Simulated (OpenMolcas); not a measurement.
# Au⁴⁺ among point charges: CASSCF and CASPT2 levels and susceptibility

How does a field of 6 point charges split the states of Au⁴⁺, and what χT follows?

The numbers are computed with OpenMolcas 26.06 (state-averaged CASSCF and CASPT2, spin-orbit coupling by RASSI with atomic mean-field integrals), except any that are marked as measured or tabulated.

### Step 1. What is computed

* Species: Au⁴⁺ (gold, Z = 79, 75 electrons)
* Basis: ANO-RCC-VDZP [7s6p4d2f], 59 functions
* Scalar Hamiltonian: DKH2, point nucleus
* Inactive shells: 1s 2s 2p 3s 3p 3d 4s 4p 4d 4f 5s 5p
* Active space: 7 electrons in 5 orbitals (5d)
* Some configurations of this space: 5d⁷
* Orbitals: optimised for each spin and parity, averaged over all roots

Outer shells as boxes (Hund's rule):

5d7
```
5d [↑↓][↑↓][↑ ][↑ ][↑ ]
```

The ion sits among 6 point charges of -1.7 e arranged as an octahedron (Oh), 2.24 Å from the ion.

The work runs as a chain of OpenMolcas steps in one folder; each step below is one input file. Labels, J, g values, rates, χT and fits are worked out afterwards by a script from the matrices that RASSI stores. The input lists half of the charges; inversion (Group=XYZ) makes the rest.

### Step 2. Basis and integrals

Contents of a.inp:

```
&GATEWAY
Coord
1

Au 0.0 0.0 0.0
Basis=ANO-RCC-VDZP
Group=XYZ
NoMove
AngMom=0.0 0.0 0.0
AMFI
XField
3 Angstrom 0
2.240000 0.000000 0.000000 -1.700000
0.000000 2.240000 0.000000 -1.700000
0.000000 0.000000 2.240000 -1.700000
&SEWARD
```

The run is started by

```
$ OMP_NUM_THREADS=1 MOLCAS_MEM=1689 MOLCAS_PROJECT=a pymolcas a.inp > a.log
```

The log of the run:

```text
Basis set label: AU.ANO-RCC...7S6P4D2F.

      Electronic valence basis set:
      ------------------
      Associated Effective Charge  79.000000 au
      Associated Actual Charge     79.000000 au
      Nuclear Model: Point charge

      Shell  nPrim  nBasis  Cartesian Spherical Contaminant
         s      24       7        X
         p      21       6        X
         d      15       4                 X
         f      11       2                 X
                  Relativistic Douglas-Kroll-Hess integrals:
                    - DKH order of Hamiltonian: 2
                    - DKH order of Properties : 0
                  Atomic mean-field integrals
```

### Step 3. CASSCF: quartets of even parity, 10 roots

Contents of a.inp:

```
&RASSCF
FileOrb=start.orb
Symmetry=1
Spin=4
nActEl=7 0 0
Inactive=15 19
Ras2=5 0
CIRoot=10 10 1
SDav=10
CIMx=300
Iter=120 100
PrWF=0.3
OrbListing=Nothing
MaxOrb=0
>>> COPY $Project.JobIph JOB001
```

The run is started by

```
$ OMP_NUM_THREADS=1 MOLCAS_MEM=1689 MOLCAS_PROJECT=a pymolcas a.inp > a.log
```

start.orb holds the contracted functions of the basis, ordered by shell, or the orbitals of the step before.

The log of the run:

```text
Wave function specifications:
      -----------------------------

      Number of closed shell electrons          68
      Number of electrons in active shells       7
      Max number of holes in RAS1 space          0
      Max nr of electrons in RAS3 space          0
      Number of inactive orbitals               34
      Number of active orbitals                  5
      Number of secondary orbitals              20
      Spin quantum number                      1.5
      State symmetry                             1
Orbital specifications:
      -----------------------

      Symmetry species                           1   2
                                                ag  au
      Frozen orbitals                            0   0
      Inactive orbitals                         15  19
      Active orbitals                            5   0
      RAS1 orbitals                              0   0
      RAS2 orbitals                              5   0
      RAS3 orbitals                              0   0
      Secondary orbitals                         7  13
      Deleted orbitals                           0   0
      Number of basis functions                 27  32
      Number of CSFs                            10
      Number of root(s) required                10
      Iter CI   SX   CI       RASSCF       Energy    max ROT     max BLB   max BLB  Level Ln srch  Step   QN
          iter iter root      energy       change     param      element    value   shift minimum  type update
 Nr of preliminary CI iterations:   1
      Total energies have been shifted. Add               -18000.00 au
        1   1    6    0  -998.97844645    0.00E+00   1.77E-01*  20  27 1  5.78E-01*  0.00   0.00    SX    NO
        2   1    5    0  -999.44292785   -4.64E-01* -1.57E-02   17  23 2  1.41E-01*  0.00   0.00    SX    NO
        3   1    5    0  -999.46056722   -1.76E-02*  1.26E-02   11  27 2  3.68E-02*  0.00   0.00    SX    NO
        4   1    5    0  -999.46248445   -1.92E-03*  5.27E-03   17  23 2  1.59E-02*  0.00   0.00    SX    NO
        5   1    5    0  -999.46283287   -3.48E-04*  1.63E-03   11  27 2  6.81E-03*  0.00   0.70    QN   YES
        6   1    3    0  -999.46291546   -8.26E-05*  2.45E-05   11  27 2  7.75E-05   0.00   1.01    QN   YES
        7   1    3    0  -999.46291547   -1.16E-08*  1.67E-06   19  25 2  8.28E-06   0.00   1.05    QN   YES
        8   1    2    0  -999.46291547   -4.37E-11   1.09E-07   17  23 2  8.15E-07   0.00   0.76    QN   YES
      Convergence after  8 iterations
        9   1    2    0  -999.46291547   -1.82E-11   1.09E-07   15  21 1 -3.57E-08   0.00   0.76    QN   YES
      Natural orbitals and occupation numbers for root  1
      sym 1:   1.000000   1.958867   1.041133   1.958867   1.041133
      Natural orbitals and occupation numbers for root  2
      sym 1:   1.027033   1.972967   1.000000   1.972967   1.027033
      Natural orbitals and occupation numbers for root  3
      sym 1:   1.000000   1.066246   1.933754   1.933754   1.066246
::    RASSCF root number  1 Total energy: -18999.49468965
::    RASSCF root number  2 Total energy: -18999.49468965
::    RASSCF root number  3 Total energy: -18999.49468965
::    RASSCF root number  4 Total energy: -18999.47902114
::    RASSCF root number  5 Total energy: -18999.47902114
::    RASSCF root number  6 Total energy: -18999.47902114
::    RASSCF root number  7 Total energy: -18999.46027234
::    RASSCF root number  8 Total energy: -18999.41591666
::    RASSCF root number  9 Total energy: -18999.41591666
::    RASSCF root number 10 Total energy: -18999.41591666
```

### Step 4. Reference wave functions, doublets of even parity, 40 roots

Contents of a.inp:

```
&RASSCF
FileOrb=start.orb
Symmetry=1
Spin=2
nActEl=7 0 0
Inactive=15 19
Ras2=5 0
CIRoot=40 40 1
SDav=40
CIMx=300
Iter=120 100
PrWF=0.3
OrbListing=Nothing
MaxOrb=0
>>> COPY $Project.JobIph JOB002
```

The log of the run:

```text
Wave function specifications:
      -----------------------------

      Number of closed shell electrons          68
      Number of electrons in active shells       7
      Max number of holes in RAS1 space          0
      Max nr of electrons in RAS3 space          0
      Number of inactive orbitals               34
      Number of active orbitals                  5
      Number of secondary orbitals              20
      Spin quantum number                      0.5
      State symmetry                             1
Orbital specifications:
      -----------------------

      Symmetry species                           1   2
                                                ag  au
      Frozen orbitals                            0   0
      Inactive orbitals                         15  19
      Active orbitals                            5   0
      RAS1 orbitals                              0   0
      RAS2 orbitals                              5   0
      RAS3 orbitals                              0   0
      Secondary orbitals                         7  13
      Deleted orbitals                           0   0
      Number of basis functions                 27  32
      Number of CSFs                            40
      Number of root(s) required                40
      Iter CI   SX   CI       RASSCF       Energy    max ROT     max BLB   max BLB  Level Ln srch  Step   QN
          iter iter root      energy       change     param      element    value   shift minimum  type update
 Nr of preliminary CI iterations:   1
      Total energies have been shifted. Add               -18000.00 au
        1   1    4    0  -999.36071351    0.00E+00  -3.07E-03   20  27 1 -7.55E-03*  0.00   0.00    SX    NO
        2   1    4    0  -999.36087070   -1.57E-04*  6.59E-04   19  23 2 -3.50E-03*  0.00   0.00    SX    NO
        3   1    4    0  -999.36088253   -1.18E-05*  3.25E-04   15  29 2 -1.21E-03*  0.00   0.00    SX    NO
        4   1    4    0  -999.36088465   -2.12E-06*  1.36E-04   19  23 2 -5.24E-04*  0.00   0.00    SX    NO
        5   1    4    0  -999.36088505   -4.05E-07*  4.19E-05   10  27 2 -2.31E-04*  0.00   0.70    QN   YES
        6   1    2    0  -999.36088515   -9.63E-08* -1.17E-07   19  20 2  8.44E-07   0.00   1.00    QN   YES
        7   1    2    0  -999.36088515    2.91E-11  -1.44E-08   15  21 1  1.31E-07   0.00   0.01    QN   YES
      Convergence after  7 iterations
        8   1    2    0  -999.36088515   -3.64E-12  -1.44E-08   15  21 1  4.14E-08   0.00   0.01    QN   YES
      Natural orbitals and occupation numbers for root  1
      sym 1:   1.919615   1.870911   0.279454   1.884047   1.045973
      Natural orbitals and occupation numbers for root  2
      sym 1:   1.863434   1.899002   1.045973   1.912138   0.279454
      Natural orbitals and occupation numbers for root  3
      sym 1:   1.112736   1.841234   1.046930   1.840578   1.158522
::    RASSCF root number  1 Total energy: -18999.42772837
::    RASSCF root number  2 Total energy: -18999.42772837
::    RASSCF root number  3 Total energy: -18999.41663786
::    RASSCF root number  4 Total energy: -18999.41663786
::    RASSCF root number  5 Total energy: -18999.41663786
::    RASSCF root number  6 Total energy: -18999.41640164
::    RASSCF root number  7 Total energy: -18999.41640164
::    RASSCF root number  8 Total energy: -18999.41640164
::    RASSCF root number  9 Total energy: -18999.40742597
::    RASSCF root number 10 Total energy: -18999.39630058
::    RASSCF root number 11 Total energy: -18999.39630058
::    RASSCF root number 12 Total energy: -18999.39630058
::    RASSCF root number 13 Total energy: -18999.38954059
::    RASSCF root number 14 Total energy: -18999.38954059
::    RASSCF root number 15 Total energy: -18999.38954059
::    RASSCF root number 16 Total energy: -18999.38947985
::    RASSCF root number 17 Total energy: -18999.38947985
::    RASSCF root number 18 Total energy: -18999.38947985
::    RASSCF root number 19 Total energy: -18999.38324342
::    RASSCF root number 20 Total energy: -18999.38324342
::    RASSCF root number 21 Total energy: -18999.37445200
::    RASSCF root number 22 Total energy: -18999.37445200
::    RASSCF root number 23 Total energy: -18999.37445200
::    RASSCF root number 24 Total energy: -18999.37361762
::    RASSCF root number 25 Total energy: -18999.37361762
::    RASSCF root number 26 Total energy: -18999.37282304
::    RASSCF root number 27 Total energy: -18999.37282304
::    RASSCF root number 28 Total energy: -18999.37282304
::    RASSCF root number 29 Total energy: -18999.32313083
::    RASSCF root number 30 Total energy: -18999.32313083
```

### Step 5. RASSI: spin-orbit coupling between the states

Contents of a.inp:

```
&RASSI
NrOfJobIphs=2 10 40
1 2 3 4 5 6 7 8 9 10
1 2 3 4 5 6 7 8 9 10 11 12 13 14 15 16 17 18 19 20 21 22 23 24 25 26 27
28 29 30 31 32 33 34 35 36 37 38 39 40
IphNames
JOB001
JOB002
EJob
SpinOrbit
DIPRint=1.0
SOCoupling=1000.0
Subsets=2
Property=9
'ANGMOM' 1 'ANGMOM' 2 'ANGMOM' 3 'MLTPL  1' 1 'MLTPL  1' 2 'MLTPL  1' 3
'AMFI' 1 'AMFI' 2 'AMFI' 3
SOProperty=3
'ANGMOM' 1 'ANGMOM' 2 'ANGMOM' 3
```

The run is started by

```
$ OMP_NUM_THREADS=1 MOLCAS_MEM=1689 MOLCAS_PROJECT=a pymolcas a.inp > a.log
```

The log of the run:

```text
SPIN-FREE ENERGIES:
  (Shifted by EMIN (a.u.) =     -18999.4946896492)

 SF State       Relative EMIN(au)   Rel lowest level(eV)    D:o, cm**(-1)      L_eff

     1             0.0000000000        0.0000000000              0.0000         3.0
     2             0.0000000000        0.0000000000              0.0000         3.0
     3             0.0000000000        0.0000000000              0.0000         3.0
     4             0.0156685120        0.4263619333           3438.8409         3.0
     5             0.0156685120        0.4263619333           3438.8409         3.0
     6             0.0156685120        0.4263619333           3438.8409         3.0
     7             0.0344173057        0.9365425981           7553.7255         3.0
    11             0.0669612771        1.8221091748          14696.3016         4.0
    12             0.0669612771        1.8221091748          14696.3016         4.0
    13             0.0780517927        2.1238974775          17130.3884         4.2
    14             0.0780517927        2.1238974775          17130.3884         4.2
    15             0.0780517927        2.1238974775          17130.3884         4.2
    16             0.0782880131        2.1303253623          17182.2328         3.9
    17             0.0782880131        2.1303253623          17182.2328         3.9
    18             0.0782880131        2.1303253623          17182.2328         3.9
    10             0.0787729875        2.1435221874          17288.6724         1.0
     8             0.0787729875        2.1435221874          17288.6724         1.0
     9             0.0787729875        2.1435221874          17288.6724         1.0
    19             0.0872636792        2.3745656786          19152.1638         4.0
    20             0.0983890648        2.6773028447          21593.9037         2.8
    21             0.0983890648        2.6773028447          21593.9037         2.8
    22             0.0983890648        2.6773028447          21593.9037         2.8
    23             0.1051490585        2.8612516444          23077.5509         4.8
    24             0.1051490585        2.8612516444          23077.5509         4.8
    25             0.1051490585        2.8612516444          23077.5509         4.8
    26             0.1052098005        2.8629045188          23090.8822         4.5
    27             0.1052098005        2.8629045188          23090.8822         4.5
    28             0.1052098005        2.8629045188          23090.8822         4.5
    29             0.1114462247        3.0326062663          24459.6191         4.6
    30             0.1114462247        3.0326062663          24459.6191         4.6
    31             0.1202376502        3.2718331422          26389.1140         4.2
    32             0.1202376502        3.2718331422          26389.1140         4.2
    33             0.1202376502        3.2718331422          26389.1140         4.2
    34             0.1210720284        3.2945377279          26572.2388         2.6
    35             0.1210720284        3.2945377279          26572.2388         2.6
    36             0.1218666086        3.3161593582          26746.6290         2.9
    37             0.1218666086        3.3161593582          26746.6290         2.9
    38             0.1218666086        3.3161593582          26746.6290         2.9
    39             0.1715588165        4.6683532186          37652.8080         3.0
    40             0.1715588165        4.6683532186          37652.8080         3.0
Eigenvalues of complex Hamiltonian:
   -----------------------------------
  (Shifted by EMIN (a.u.) =     -18999.4946896492)

 SO State       Relative EMIN(au)   Rel lowest level(eV)    D:o, cm**(-1)     J-value

     1            -0.0595463257        0.0000000000              0.0000         3.6
     2            -0.0595463257        0.0000000000              0.0000         3.6
     3            -0.0566209239        0.0796042373            642.0515         3.3
     4            -0.0566209239        0.0796042373            642.0515         3.3
     5            -0.0566209239        0.0796042375            642.0515         3.8
     6            -0.0566209239        0.0796042375            642.0515         3.8
     7            -0.0493818923        0.2765883229           2230.8353         3.3
     8            -0.0493818923        0.2765883231           2230.8353         3.8
     9            -0.0493818923        0.2765883229           2230.8353         3.3
    10            -0.0493818923        0.2765883231           2230.8353         3.8
    11             0.0004601676        1.6328598655          13169.9030         2.2
    12             0.0004601676        1.6328598655          13169.9030         2.2
    13             0.0004601676        1.6328598656          13169.9030         2.3
    14             0.0004601676        1.6328598656          13169.9030         2.3
    15             0.0013830412        1.6579725363          13372.4503         2.7
    16             0.0013830412        1.6579725363          13372.4503         2.7
    17             0.0074447661        1.8229204723          14702.8452         2.8
    18             0.0074447661        1.8229204723          14702.8452         2.8
    19             0.0089791212        1.8646724039          15039.5972         2.0
    20             0.0089791212        1.8646724039          15039.5972         2.0
    21             0.0089791213        1.8646724043          15039.5972         2.2
    22             0.0089791213        1.8646724043          15039.5972         2.2
    23             0.0140426513        2.0024580748          16150.9136         2.1
    24             0.0140426513        2.0024580748          16150.9136         2.1
    25             0.0179663326        2.1092268832          17012.0621         1.7
    26             0.0179663326        2.1092268830          17012.0621         2.1
    27             0.0179663326        2.1092268832          17012.0621         1.7
    28             0.0179663326        2.1092268830          17012.0621         2.1
    29             0.0473121328        2.9077667873          23452.7208         1.9
    30             0.0473121328        2.9077667876          23452.7208         2.0
    31             0.0473121328        2.9077667876          23452.7208         2.0
    32             0.0473121328        2.9077667873          23452.7208         1.9
    33             0.0490970564        2.9563370335          23844.4662         3.2
    34             0.0490970564        2.9563370335          23844.4662         3.2
    35             0.0490970564        2.9563370334          23844.4662         3.5
    36             0.0490970564        2.9563370334          23844.4662         3.5
    37             0.0507107690        3.0002483901          24198.6352         2.0
    38             0.0507107690        3.0002483901          24198.6352         2.0
    39             0.0562776195        3.1517301098          25420.4177         3.0
    40             0.0562776195        3.1517301098          25420.4177         3.0
    41             0.0562776195        3.1517301097          25420.4177         3.8
Weights of the five most important spin-orbit-free states for each spin-orbit state.

 SO State  Total energy (au)           Spin-free states, spin, and weights
 -------------------------------------------------------------------------------------------------------
    1        -0.059546       1 1.5  0.2554    3 1.5  0.2554    2 1.5  0.2554   19 0.5  0.0761    5 1.5  0.0315
    2        -0.059546       1 1.5  0.2554    3 1.5  0.2554    2 1.5  0.2554   19 0.5  0.0761    5 1.5  0.0315
    3        -0.056621       3 1.5  0.2092    2 1.5  0.1768    5 1.5  0.1737    1 1.5  0.1334    6 1.5  0.0773
    4        -0.056621       3 1.5  0.2088    2 1.5  0.1773    5 1.5  0.1737    1 1.5  0.1333    6 1.5  0.0761
    5        -0.056621       1 1.5  0.2125    2 1.5  0.1698    4 1.5  0.1450    3 1.5  0.1371    6 1.5  0.1346
    6        -0.056621       1 1.5  0.2134    2 1.5  0.1686    4 1.5  0.1441    3 1.5  0.1374    6 1.5  0.1355
    7        -0.049382       4 1.5  0.1843    7 1.5  0.1634    6 1.5  0.1619   18 0.5  0.0886    1 1.5  0.0801
    8        -0.049382       5 1.5  0.2112    7 1.5  0.1634    6 1.5  0.1081    4 1.5  0.0857   16 0.5  0.0802
    9        -0.049382       4 1.5  0.1845    7 1.5  0.1634    6 1.5  0.1617   18 0.5  0.0885    1 1.5  0.0802
   10        -0.049382       5 1.5  0.2112    7 1.5  0.1634    6 1.5  0.1083    4 1.5  0.0855   16 0.5  0.0801
   11         0.000460       1 1.5  0.1746    2 1.5  0.1468    3 1.5  0.1462    7 1.5  0.0936   22 0.5  0.0457
   12         0.000460       1 1.5  0.1755    3 1.5  0.1464    2 1.5  0.1457    7 1.5  0.0936   21 0.5  0.0464
```

These steps took 9.5 s in all on 1 thread of Arm Neoverse V2, shared host.

States without spin-orbit coupling:

| state | degeneracy | E (cm-1) | free-ion L (%) |
| --- | --- | --- | --- |
| 4T1 | 3 | 0 | F (99) |
| 4T2 | 3 | 3439 | F (100) |
| 4A2 | 1 | 7554 | F (100) |
| 2E | 2 | 14696 | G (65) |
| 2T1 | 3 | 17130 | G (78) |
| 2T2 | 3 | 17182 | G (91) |
| 4T1 | 3 | 17289 | P (99) |
| 2A1 | 1 | 19152 | G (100) |
| 2T1 | 3 | 21594 | P (68) |
| 2T1 | 3 | 23078 | H (85) |
| 2T2 | 3 | 23091 | H (76) |
| 2E | 2 | 24460 | H (76) |
| 2T1 | 3 | 26389 | H (63) |
| 2E | 2 | 26572 | D (76) |
| 2T2 | 3 | 26747 | D (77) |
| 2T2 | 3 | 37653 | F (98) |
| 2T1 | 3 | 37824 | F (97) |
| 2A2 | 1 | 38476 | F (100) |
| 2E | 2 | 58648 | D (100) |
| 2T2 | 3 | 58742 | D (98) |

With spin-orbit coupling:

```csv
E (cm-1),Degeneracy,Label,2S+1,g
0.0,2,Γ6,4,4.87 4.87 4.87
642.1,4,Γ8,4,
2231,4,Γ8,4,
13170,4,Γ8,4,
13372,2,Γ7,4,2.18 2.18 2.18
14703,2,Γ6,4,2.93 2.93 2.93
15040,4,Γ8,4,
16151,2,Γ7,4,0.66 0.66 0.66
17012,4,Γ8,4,
23453,4,Γ8,4,
23844,4,Γ8,2,
24199,2,Γ7,4,2.24 2.24 2.24
25420,4,Γ8,2,
26064,4,Γ8,4,
26557,2,Γ6,2,3.66 3.66 3.66
29688,2,Γ6,4,1.97 1.97 1.97
31506,2,Γ6,2,3.39 3.39 3.39
32393,4,Γ8,2,
33108,2,Γ7,2,2.55 2.55 2.55
34061,4,Γ8,2,
34377,4,Γ8,2,
34863,2,Γ7,2,1.29 1.29 1.29
35293,2,Γ6,2,2.49 2.49 2.49
40486,4,Γ8,2,
```

Principal g values are given for doublets only; a zero marks a field direction without first-order Zeeman splitting.

Powder χT (cm³ K/mol): 2.23 at 2 K, 2.25 at 5 K, 2.28 at 10 K, 2.34 at 20 K, 2.53 at 50 K, 2.83 at 100 K, 3.13 at 150 K, 3.42 at 200 K, 3.67 at 250 K, 3.88 at 300 K.

A ligand-field fit to the states below 45000 cm-1 gives 10Dq = 3940 cm-1, B = 966 cm-1 and C = 3987 cm-1 (C/B = 4.13), with a deviation of 61 cm-1.

[end of part 1 of 2]
